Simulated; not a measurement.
# Si4As3: what a guessed cell relaxes into, part 3 of 3

Aim: relax a trial structure of Si4As3 and see where it ends.

DFT PBE, scalar-relativistic, plane waves, PAW. Earlier steps stand in the parts before.

## (4) Relaxation on the finer mesh

The end of the coarse run is made exact in the group found at a tolerance of 0.06 Å and reduced to its primitive cell.

input.yaml

```yaml
crystal:
  lattice:
    - [5.1701048408, 0.0, 0.0]
    - [0.0, 5.1701048408, 0.0]
    - [0.0, 0.0, 5.1701048408]
  atoms:
    - { symbol: Si, position: [0.3065733252, 0.3065733252, 0.6934266748] }
    - { symbol: Si, position: [0.6934266748, 0.6934266748, 0.6934266748] }
    - { symbol: Si, position: [0.3065733252, 0.6934266748, 0.3065733252] }
    - { symbol: Si, position: [0.6934266748, 0.3065733252, 0.3065733252] }
    - { symbol: As, position: [0.0, 0.0, 0.5] }
    - { symbol: As, position: [0.5, 0.0, 0.0] }
    - { symbol: As, position: [0.0, 0.5, 0.0] }
basis:
  ecutwfc: 420
kpoints:
  mp_grid: { grid: [8, 8, 8] }
hamiltonian:
  xc: pbe
scf:
  occupations: { method: gaussian, width: 0.1 }
output:
  forces: true
  stress: true
  eigenvalues: true
  write_density: true
  write_potential: true
  elf: true
  volumetric_format: npy
relax:
  adjacent_minimum: "off"
  f_tol: 0.01
  max_steps: 80
  cell: { stress_tol: 0.05 }
```

Command:

```sh
$ dft run input.yaml --threads 1 --pin off --max-ram 2560MiB --backend cpu --events-out ev --progress --plain --runs-dir out
```

Standard output:

```text
Warning: RAYON_NUM_THREADS=1 ignored (pool sized by the plan → 1); use --threads N
Engine: dft, aarch64-unknown-linux-gnu
Pseudopotentials: kind: paw
Pseudopotential: Si, paw, valence charge 4, recommended cutoff 420 eV (normal), Si.paw
Pseudopotential: As, paw, valence charge 15, recommended cutoff 420 eV (normal), As.paw
Functional definition: PBE
  parameter kappa = 0.804
  parameter beta = 0.06672455060314922
  exchange = pbe_x(kappa = kappa, mu = beta*pi^2/3)
  correlation = pbe_c(beta = beta)
Crystal: 7 atoms, lattice volume = 138.197 Å³
Basis set: ecut = 420 eV, 2721 PW (Γ), exchange–correlation on 72×72×72 points (8 copies of the dense FFT grid, shifted against one another)
Bands: 38, of which v1, the nominal top of the filled ones, is band 31 counted from 1 (30 counted from 0)
Symmetry: 24 space group operations
Space group: P-43m (ITA 215), of the structure as read, at distance tolerance 5.2e-5 Å
k-points: 35 of 512 (time reversal used)
Non-local potential: Si, projectors of the file, l = 0: 2, l = 1: 2, l = 2: 2
Non-local potential: As, projectors of the file, l = 0: 2, l = 1: 2, l = 2: 3, l = 3: 1
PAW form: soft (Blöchl's): semilocal exchange-correlation on the pseudo side does not see the compensation charge
PAW one-centre angular grid: Si, 110 points (default); XC on 64 Gauss nodes
PAW one-centre angular grid: As, 590 points (default); XC on 64 Gauss nodes
Initial density: superposition of atomic densities (neutral atoms: chi_scale 0, normalization atom), corrected by the library's trained network
Initial wavefunctions: pseudopotential atomic-orbital guess
Functional: x = pbe(κ = 0.804, μ = 0.2195149727645171), c = pbe(β = 0.06672455060314922)
SCF iter   1: F=—  HF=-17110.097712 eV  |F-HF|=—  |Δ(HF+E_count)|=         —  Δρ=2.14e-3  dr2=1.23e-2  ethr=1.77e-3  ⟨swp⟩=6.9  Hψ=5800  notcnv=0
preconditioner: auto → Kerker (q_TF=auto, 2.381 Å⁻¹)  [metal: Δε(μ)=0.019 eV  Ē_g=8.305 eV  σ=0.100 eV  W_gap=0.11  n_scr=26 (ndim 8)  ℏωp=17.6 eV  f_vac=0.002  D(μ)=3.78/eV (n_scr^D=26)]
SCF iter   2: F=—  HF=-17110.096612 eV  |F-HF|=—  |Δ(HF+E_count)|=   1.10e-3  Δρ=1.39e-3  dr2=5.64e-3  ethr=2.02e-5  ⟨swp⟩=1.8  Hψ=1650  notcnv=0
SCF iter   3: F=—  HF=-17110.096322 eV  |F-HF|=—  |Δ(HF+E_count)|=   2.90e-4  Δρ=2.56e-4  dr2=7.98e-5  ethr=9.25e-6  ⟨swp⟩=2.0  Hψ=1687  notcnv=0
SCF iter   4: F=—  HF=-17110.096399 eV  |F-HF|=—  |Δ(HF+E_count)|=   7.68e-5  Δρ=1.36e-4  dr2=3.52e-5  ethr=1.31e-7  ⟨swp⟩=2.0  Hψ=2334  notcnv=0
SCF iter   5: F=—  HF=-17110.096399 eV  |F-HF|=—  |Δ(HF+E_count)|=   1.29e-7  Δρ=6.48e-5  dr2=1.35e-5  ethr=5.77e-8  ⟨swp⟩=3.0  Hψ=2339  notcnv=0
SCF iter   6: F=—  HF=-17110.096399 eV  |F-HF|=—  |Δ(HF+E_count)|=   2.91e-7  Δρ=2.91e-5  dr2=3.20e-6  ethr=2.22e-8  ⟨swp⟩=1.4  Hψ=1324  notcnv=0
SCF iter   7: F=—  HF=-17110.096399 eV  |F-HF|=—  |Δ(HF+E_count)|=   3.29e-7  Δρ=8.60e-6  dr2=2.28e-7  ethr=5.24e-9  ⟨swp⟩=3.0  Hψ=2408  notcnv=0
SCF iter   8: F=-17110.096399 eV  HF=-17110.096399 eV  |F-HF|=1.51e-9  |Δ(HF+E_count)|=   9.70e-8  Δρ=2.47e-6  dr2=1.27e-8  ethr=1.64e-10  ⟨swp⟩=13.8  Hψ=8515  notcnv=0
SCF 1 converged in 8 iterations: F = -17110.096399 eV  dr2 = 1.27e-8
relax step   1: F+E_penalty+E_count = -17110.09639911 eV  Δ(F+E_penalty+E_count) = +0.000e0 eV  max|allowed force component| = 4.351e-2 eV/Å  Δτ_max = 0.0000 Å  P = -0.272 GPa  Ω = 138.197 Å³  (8 SCF iters, dr2 threshold 1.00e-7 eV, accepted)
Crystal: 7 atoms, lattice volume = 137.231 Å³
Initial density: handed on by an earlier stage of this run
Initial wavefunctions: those handed on with the density
iter 1 solved again at ethr=1.37e-6 eV; its pass at ethr=3.10e-3 eV (dr2=8.34e-4 eV) is discarded
SCF iter   1: F=—  HF=-17110.099592 eV  |F-HF|=—  |Δ(HF+E_count)|=         —  Δρ=5.52e-4  dr2=9.22e-4  ethr=1.37e-6  ⟨swp⟩=2.8  Hψ=6151  notcnv=0
preconditioner: auto → Kerker (q_TF=auto, 2.383 Å⁻¹)  [metal: Δε(μ)=0.020 eV  Ē_g=8.317 eV  σ=0.100 eV  W_gap=0.11  n_scr=26 (ndim 8)  ℏωp=17.6 eV  f_vac=0.001  D(μ)=3.58/eV (n_scr^D=26)]
SCF iter   2: F=—  HF=-17110.099468 eV  |F-HF|=—  |Δ(HF+E_count)|=   1.24e-4  Δρ=3.24e-4  dr2=3.19e-4  ethr=1.37e-6  ⟨swp⟩=1.0  Hψ=1331  notcnv=0
SCF iter   3: F=—  HF=-17110.099408 eV  |F-HF|=—  |Δ(HF+E_count)|=   6.00e-5  Δρ=6.09e-5  dr2=9.71e-6  ethr=5.23e-7  ⟨swp⟩=2.1  Hψ=1649  notcnv=0
SCF iter   4: F=—  HF=-17110.099507 eV  |F-HF|=—  |Δ(HF+E_count)|=   9.92e-5  Δρ=3.25e-5  dr2=2.24e-6  ethr=1.59e-8  ⟨swp⟩=2.0  Hψ=2394  notcnv=0
SCF iter   5: F=—  HF=-17110.099507 eV  |F-HF|=—  |Δ(HF+E_count)|=   2.54e-8  Δρ=1.12e-5  dr2=4.20e-7  ethr=3.67e-9  ⟨swp⟩=2.9  Hψ=2456  notcnv=0
SCF iter   6: F=-17110.099507 eV  HF=-17110.099507 eV  |F-HF|=9.67e-9  |Δ(HF+E_count)|=   9.83e-8  Δρ=3.31e-6  dr2=3.54e-8  ethr=3.04e-10  ⟨swp⟩=9.7  Hψ=8156  notcnv=0
SCF 2 converged in 6 iterations: F = -17110.099507 eV  dr2 = 3.54e-8
relax step   2: F+E_penalty+E_count = -17110.09950721 eV  Δ(F+E_penalty+E_count) = -3.108e-3 eV  max|allowed force component| = 1.608e-2 eV/Å  Δτ_max = 0.0105 Å  P = +0.010 GPa  Ω = 137.231 Å³  energy of the carried Pulay correction = +1.297e-4 eV  (6 SCF iters, dr2 threshold 1.85e-7 eV, accepted)
Crystal: 7 atoms, lattice volume = 137.035 Å³
iter 1 solved again at ethr=1.58e-7 eV; its pass at ethr=3.10e-3 eV (dr2=9.66e-5 eV) is discarded
SCF iter   1: F=—  HF=-17110.099684 eV  |F-HF|=—  |Δ(HF+E_count)|=         —  Δρ=1.96e-4  dr2=1.06e-4  ethr=1.58e-7  ⟨swp⟩=2.6  Hψ=5747  notcnv=0
preconditioner: auto → Kerker (q_TF=auto, 2.384 Å⁻¹)  [metal: Δε(μ)=0.022 eV  Ē_g=8.319 eV  σ=0.100 eV  W_gap=0.12  n_scr=26 (ndim 8)  ℏωp=17.7 eV  f_vac=0.001  D(μ)=3.56/eV (n_scr^D=26)]
SCF iter   2: F=—  HF=-17110.099671 eV  |F-HF|=—  |Δ(HF+E_count)|=   1.28e-5  Δρ=1.15e-4  dr2=3.60e-5  ethr=1.58e-7  ⟨swp⟩=1.1  Hψ=1332  notcnv=0
SCF iter   3: F=—  HF=-17110.099754 eV  |F-HF|=—  |Δ(HF+E_count)|=   8.34e-5  Δρ=2.00e-5  dr2=9.09e-7  ethr=5.91e-8  ⟨swp⟩=2.2  Hψ=1758  notcnv=0
SCF iter   4: F=—  HF=-17110.099753 eV  |F-HF|=—  |Δ(HF+E_count)|=   1.47e-6  Δρ=1.07e-5  dr2=1.86e-7  ethr=1.49e-9  ⟨swp⟩=2.0  Hψ=2402  notcnv=0
SCF iter   5: F=—  HF=-17110.099753 eV  |F-HF|=—  |Δ(HF+E_count)|=   7.85e-9  Δρ=2.83e-6  dr2=3.02e-8  ethr=3.05e-10  ⟨swp⟩=2.6  Hψ=1885  notcnv=0
SCF iter   6: F=-17110.099753 eV  HF=-17110.099753 eV  |F-HF|=5.68e-10  |Δ(HF+E_count)|=   3.00e-9  Δρ=1.04e-6  dr2=3.84e-9  ethr=2.65e-11  ⟨swp⟩=7.3  Hψ=6759  notcnv=0
SCF 3 converged in 6 iterations: F = -17110.099753 eV  dr2 = 3.84e-9
relax step   3: F+E_penalty+E_count = -17110.09975301 eV  Δ(F+E_penalty+E_count) = -2.458e-4 eV  max|allowed force component| = 1.420e-3 eV/Å  Δτ_max = 0.0040 Å  P = +0.028 GPa  Ω = 137.035 Å³  energy of the carried Pulay correction = +1.561e-4 eV  (6 SCF iters, dr2 threshold 1.62e-8 eV, accepted)
Initial wavefunctions: pseudopotential atomic-orbital guess (no wavefunctions were taken with the density)
iter 1 solved again at ethr=3.40e-8 eV; its pass at ethr=3.10e-3 eV (dr2=2.07e-5 eV) is discarded
SCF iter   1: F=—  HF=-17110.099519 eV  |F-HF|=—  |Δ(HF+E_count)|=         —  Δρ=4.61e-6  dr2=9.34e-9  ethr=3.40e-8  ⟨swp⟩=3.3  Hψ=9048  notcnv=0
preconditioner: auto → Kerker (q_TF=auto, 2.384 Å⁻¹)  [metal: Δε(μ)=0.022 eV  Ē_g=8.320 eV  σ=0.100 eV  W_gap=0.12  n_scr=26 (ndim 8)  ℏωp=17.7 eV  f_vac=0.001  D(μ)=3.56/eV (n_scr^D=26)]
SCF iter   2: F=—  HF=-17110.099611 eV  |F-HF|=—  |Δ(HF+E_count)|=   9.23e-5  Δρ=2.87e-6  dr2=5.46e-9  ethr=1.53e-11  ⟨swp⟩=3.0  Hψ=2816  notcnv=0
SCF iter   3: F=—  HF=-17110.099611 eV  |F-HF|=—  |Δ(HF+E_count)|=   7.22e-9  Δρ=1.30e-6  dr2=1.76e-9  ethr=8.95e-12  ⟨swp⟩=2.1  Hψ=1719  notcnv=0
SCF iter   4: F=—  HF=-17110.099611 eV  |F-HF|=—  |Δ(HF+E_count)|=   1.29e-9  Δρ=2.91e-7  dr2=3.26e-10  ethr=2.89e-12  ⟨swp⟩=2.5  Hψ=2192  notcnv=0
SCF iter   5: F=-17110.099611 eV  HF=-17110.099611 eV  |F-HF|=7.28e-12  |Δ(HF+E_count)|=  1.42e-10  Δρ=1.30e-7  dr2=5.21e-11  ethr=1.00e-12  ⟨swp⟩=5.3  Hψ=6782  notcnv=0
SCF 4 converged in 5 iterations: F = -17110.099611 eV  dr2 = 5.21e-11
relax step   4: F+E_penalty+E_count = -17110.09961132 eV  Δ(F+E_penalty+E_count) = +1.417e-4 eV  max|allowed force component| = 1.415e-3 eV/Å  Δτ_max = 0.0000 Å  P = +0.026 GPa  Ω = 137.035 Å³  stress off target by 2.64e-2 GPa  SCF on the basis re-selected at this cell (its energy is not comparable with the rows above)  (5 SCF iters)
basis re-selected at this cell: Δ(F+E_penalty+E_count) = +1.417e-4 eV, ΔP = -0.001 GPa vs the last step (what re-selecting the basis moved, of the pressure what is left beyond the Pulay correction that the steps carried, after the strain that the cell walked since its last selection, with what the two solves' SCF thresholds leave and, on support functions, any second-order correction that the steps lacked; it is no measure of the basis error at this ecutwfc). This SCF's stress stands 2.64e-2 GPa from its target on what of the cell is left free (relax.cell.stress_tol is 5.00e-2 GPa) and its largest allowed force component is 1.41e-3 eV/Å (relax.f_tol is 1.00e-2 eV/Å): within both
SCF converged after 5 iterations
Free energy (F): -17110.099611 eV
Harris-Foulkes:  -17110.099611 eV  (|F-HF|=7.28e-12)
Internal energy: -17110.081798 eV  (E = F + TS)
E sigma→0 (E₀):  -17110.090705 eV
Entropy (-TS):   -0.017813 eV (-2.545 meV/atom)
Fermi energy:    8.812520 eV
--- Per-component energies (eV) ---
  E_band       = -705.127864
  E_kinetic    = 468.294203
  E_local      = -6108.448541  (includes V_loc(G=0)·N_el)
  E_nonlocal   = -1908.969965
  E_hartree    = 3291.086886
  E_xc         = -458.424354
  E_vxc        = -424.829391  (∫ρ·V_xc dr)
  E_paw        = -7555.471977  (= ΣΔE_a)
  E_vpaw       = 686.652263  (= ΣTr[D̂ρ^β])
  E_aug_tail   = 0.000047  (compensation charges beyond the density's cutoff)
  E_ewald      = -4838.148097
  E_smearing   = -0.017813  (= −TS)
  E_closure    = -0.000000  (closes the sum)
  Σ components = -17110.099611   (vs F -17110.099611, Δ=0.00e0)
--- Forces (eV/Å), atoms counted from 1 ---
  atom   1  Si     0.00141481     0.00141481    -0.00141481
  atom   2  Si    -0.00141481    -0.00141481    -0.00141481
  atom   3  Si     0.00141481    -0.00141481     0.00141481
  atom   4  Si    -0.00141481     0.00141481     0.00141481
  atom   5  As    -0.00000000    -0.00000000    -0.00000000
  atom   6  As    -0.00000000     0.00000000    -0.00000000
  atom   7  As    -0.00000000     0.00000000     0.00000000
  max |Σ_I F_I| component: 2.54e-16 eV/Å
--- Stress (GPa, compression-positive) ---
        0.026380      -0.000000       0.000000
       -0.000000       0.026380       0.000000
        0.000000       0.000000       0.026380
  P = ⅓ Tr σ = 0.0264 GPa (0.264 kbar)
--- Band table (eV; the first three rows and the last of 35) ---
  k-point 0: bands = ["-26.8134", "-26.8134", "-26.8134", "-26.8018", "-26.8018", "-26.7983", "-26.7751", "-26.7751", "-26.7751", "-26.7684", "-26.7684", "-26.7684", "-26.7585", "-26.7555", "-26.7555", "-4.9918", "-1.9445", "-1.9445", "0.9992", "0.9992", "0.9992", "1.3348", "5.3007", "5.3007", "5.3007", "6.7815", "6.7815", "6.7815", "7.8955", "7.8955", "9.2595", "9.2595", "9.2595", "10.1121", "10.1121", "10.1121", "11.0521", "11.9525"]
  k-point 1: bands = ["-26.8134", "-26.8134", "-26.8134", "-26.8018", "-26.8017", "-26.7984", "-26.7751", "-26.7748", "-26.7748", "-26.7686", "-26.7686", "-26.7684", "-26.7583", "-26.7556", "-26.7555", "-4.9203", "-2.1577", "-1.9271", "0.6572", "1.0412", "1.0412", "2.0018", "4.9772", "5.1826", "5.1826", "6.4765", "6.6638", "6.6638", "8.1985", "8.4281", "8.9889", "9.2999", "9.2999", "9.6393", "10.2086", "10.2086", "11.6369", "12.1108"]
  k-point 2: bands = ["-26.8134", "-26.8134", "-26.8134", "-26.8018", "-26.8013", "-26.7987", "-26.7751", "-26.7741", "-26.7741", "-26.7693", "-26.7693", "-26.7684", "-26.7581", "-26.7559", "-26.7555", "-4.7085", "-2.6706", "-1.8839", "0.4651", "1.1516", "1.1516", "3.0293", "4.4266", "4.8370", "4.8370", "5.9997", "6.6370", "6.6370", "7.8217", "8.7674", "8.7674", "8.8464", "9.6072", "9.6940", "11.1893", "11.1893", "11.5098", "12.9537"]
  k-point 34: bands = ["-26.8151", "-26.8126", "-26.8126", "-26.8007", "-26.8007", "-26.8007", "-26.7725", "-26.7725", "-26.7725", "-26.7709", "-26.7709", "-26.7709", "-26.7564", "-26.7564", "-26.7564", "-2.9305", "-2.9305", "-2.9305", "-0.3984", "0.6405", "0.6405", "0.6405", "2.8163", "7.1013", "7.1013", "7.1013", "8.3442", "8.3442", "9.5069", "9.5069", "9.5069", "9.8124", "9.8124", "9.8124", "10.8423", "10.9637", "10.9637", "13.2312"]
--- Relaxed structure (3 steps of the walk, 3 accepted, 1 SCFs on fresh bases) ---
  F+E_penalty+E_count = -17110.09961132 eV   max|allowed force component| = 1.415e-3 eV/Å   (the final SCF, on the basis selected at the relaxed cell)
  cell:  # Å, volume = 137.0348 Å³
    - [5.155573337207951, -2.5679065925163148e-34, 1.0913603018194335e-33]
    - [-3.209883240645393e-34, 5.155573337207951, 5.135813185032628e-34]
    - [1.0913603018194335e-33, 1.0271626370065259e-33, 5.155573337207951]
  atoms:
    - { symbol: Si, position: [0.3081883828578947, 0.3081883828578947, 0.6918116171421052] }
    - { symbol: Si, position: [0.6918116171421052, 0.6918116171421052, 0.6918116171421052] }
    - { symbol: Si, position: [0.3081883828578947, 0.6918116171421052, 0.3081883828578947] }
    - { symbol: Si, position: [0.6918116171421052, 0.3081883828578947, 0.3081883828578947] }
    - { symbol: As, position: [1.1983201842910297e-20, -1.0784881658619374e-19, 0.5] }
    - { symbol: As, position: [0.5, -1.0784881658619365e-19, -5.99160092145521e-20] }
    - { symbol: As, position: [1.1983201842910361e-20, 0.5, -5.991600921455195e-20] }
```

Run time: 74 s. Hardware: 1 thread of Arm Neoverse V2, shared host; peak memory 0.43 GiB.

Step by step:

```
step  E - E(step 1) (eV/cell)  largest force component (eV/Å)  pressure (GPa)  volume (Å³)
   1                   0.0000                          0.0435           -0.27       138.20
   2                  -0.0031                          0.0161            0.01       137.23
   3                  -0.0034                          0.0014            0.03       137.03
   4                  -0.0032                          0.0014            0.03       137.03
```

Step 1 is the start. Step 4 repeats the geometry before it on a plane-wave basis chosen anew for that cell, so its energy need not be comparable with the rows above.

|  | before | after | change |
| --- | --- | --- | --- |
| a (Å) | 5.170 | 5.156 | -0.3 % |
| b (Å) | 5.170 | 5.156 | -0.3 % |
| c (Å) | 5.170 | 5.156 | -0.3 % |
| volume (Å³/atom) | 19.74 | 19.58 | -0.8 % |
| shortest distance (Å) | 2.455 | 2.455 | 0.0 % |
| space group (0.01 Å) | P-43m | P-43m | same |

Forces and stress were held to the start's 24 operations: a distortion of lower symmetry was not tested.

Density in a lattice plane of the grid's cell (edges 5.16 and 5.16 Å, at 0.308 of the third edge), which holds Si.

Values in e/Å³, 12 rows by 12 columns:
```
0.37 0.37 0.30 0.26 0.23 0.20 0.14 0.09 0.07 0.08 0.14 0.26
0.23 0.30 0.37 0.37 0.35 0.33 0.21 0.10 0.06 0.05 0.08 0.14
0.14 0.26 0.37 0.22 0.16 0.35 0.28 0.13 0.06 0.05 0.05 0.08
0.12 0.23 0.35 0.16 0.10 0.33 0.31 0.15 0.09 0.06 0.06 0.07
0.12 0.20 0.33 0.35 0.33 0.39 0.29 0.19 0.15 0.13 0.10 0.09
0.12 0.14 0.21 0.28 0.31 0.29 0.27 0.29 0.31 0.28 0.21 0.14
0.12 0.09 0.10 0.13 0.15 0.19 0.29 0.39 0.33 0.35 0.33 0.20
0.12 0.07 0.06 0.06 0.09 0.15 0.31 0.33 0.10 0.16 0.35 0.23
0.14 0.08 0.05 0.05 0.06 0.13 0.28 0.35 0.16 0.22 0.37 0.26
0.23 0.14 0.08 0.05 0.06 0.10 0.21 0.33 0.35 0.37 0.37 0.30
0.37 0.26 0.14 0.08 0.07 0.09 0.14 0.20 0.23 0.26 0.30 0.37
0.46 0.37 0.23 0.14 0.12 0.12 0.12 0.12 0.12 0.14 0.23 0.37
```
Columns run along the first of these edges and rows up along the second, over one cell in 12 and 12 even steps from the bottom left corner. Atoms in the plane (fractional): Si at (0.31, 0.69), Si at (0.69, 0.31).

ELF in the same plane.

Ten even steps from '0' (0.05) to '9' (0.79):
```
888876544433211000135778
889987766665421000023567
788998767787631000002356
567887544688752100000124
346775334578863100000011
235764466568974210000000
135765456579974211000000
235787656799975433221101
234688888999876666653211
223568899988788999886532
211235666667899988888643
210112233457999765678753
100000011247997565456753
200000001247986566446753
311000000136887543357764
542100000125788644578876
765320000013678776789988
876532000012456666778998
887753100011233444567888
888764321122222112346788
```
Columns run along the first of these edges and rows up along the second, over one cell in 24 and 20 even steps from the bottom left corner. Atoms in the plane (fractional): Si at (0.31, 0.69), Si at (0.69, 0.31).

Both are smooth fields of the valence electrons: close to the nuclei they are not physical.

Outside the cores ELF peaks at 0.85 on the Si–As line, 0.9 Å from Si; 0.80 in the shell around Si, 0.9 Å from Si.

## (5) Changed: lower_state_search off, ecutwfc left out

input.yaml

```yaml
crystal:
  lattice:
    - [5.1555733372, 0.0, 0.0]
    - [0.0, 5.1555733372, 0.0]
    - [0.0, 0.0, 5.1555733372]
  atoms:
    - { symbol: Si, position: [0.3081883829, 0.3081883829, 0.6918116171] }
    - { symbol: Si, position: [0.6918116171, 0.6918116171, 0.6918116171] }
    - { symbol: Si, position: [0.3081883829, 0.6918116171, 0.3081883829] }
    - { symbol: Si, position: [0.6918116171, 0.3081883829, 0.3081883829] }
    - { symbol: As, position: [0.0, 0.0, 0.5] }
    - { symbol: As, position: [0.5, 0.0, 0.0] }
    - { symbol: As, position: [0.0, 0.5, 0.0] }
kpoints:
  mp_grid: { grid: [8, 8, 8] }
hamiltonian:
  xc: pbe
scf:
  occupations: { method: gaussian, width: 0.1 }
  lower_state_search: "off"
output:
  forces: true
  eigenvalues: true
  stress: true
```

Command:

```sh
$ dft run input.yaml --threads 1 --pin off --max-ram 2560MiB --backend cpu --events-out ev --progress --plain --runs-dir out
```

Standard output, cut to the lines that bear on the results:

```text
Warning: RAYON_NUM_THREADS=1 ignored (pool sized by the plan → 1); use --threads N
[...]
Pseudopotentials: kind: paw
Pseudopotential: Si, paw, valence charge 4, recommended cutoff 420 eV (normal), Si.paw
Pseudopotential: As, paw, valence charge 15, recommended cutoff 420 eV (normal), As.paw
Functional definition: PBE
[...]
Crystal: 7 atoms, lattice volume = 137.035 Å³
[...]
  atom   4  Si    -0.00141991     0.00141991     0.00141991
  atom   5  As    -0.00000000     0.00000000    -0.00000000
  atom   6  As     0.00000000     0.00000000    -0.00000000
  atom   7  As    -0.00000000    -0.00000000     0.00000000
[...]
--- Stress (GPa, compression-positive) ---
        0.026345      -0.000000       0.000000
        0.000000       0.026345       0.000000
        0.000000       0.000000       0.026345
  P = ⅓ Tr σ = 0.0263 GPa (0.263 kbar)
--- Band table (eV; the first three rows and the last of 35) ---
[...]
```

It took 15 s on 1 thread of Arm Neoverse V2, shared host; peak memory 0.4 GiB.

| run | ending | energy change | pressure (GPa) | gap (eV) | force (eV/Å) | cycles | time |
| --- | --- | --- | --- | --- | --- | --- | --- |
| step 4 | converged | 0 | 0.0 | 0.00 | 0.00 | - | 74 s |
| variant | converged | 0.0 meV/atom | 0.0 | 0.00 | 0.00 | 8 | 15 s |

The changed input (search for lower states) leaves the energy the same to the digits printed.

## (6) Results

The summary covers parts 1 to 3. Changes of volume or cell count from the first structure of part 1.

| quantity | value |
| --- | --- |
| symmetry at the end (tolerance 0.05 Å) | space group P-43m (No. 215) |
| conventional cell | a = 5.156 Å, b = 5.156 Å, c = 5.156 Å, α = 90.00°, β = 90.00°, γ = 90.00° |
| volume | 19.58 Å³/atom |
| energy over the elements | +0.22 eV/atom |
| gap on the mesh | none (metal) |

The space group P-43m (No. 215) is kept, and the volume per atom shrinks by 7.8 % from the first guess. The formation energy is positive, so the separate elements lie lower. No finished test with a distortion of lower symmetry is shown, so the end may be a saddle point.
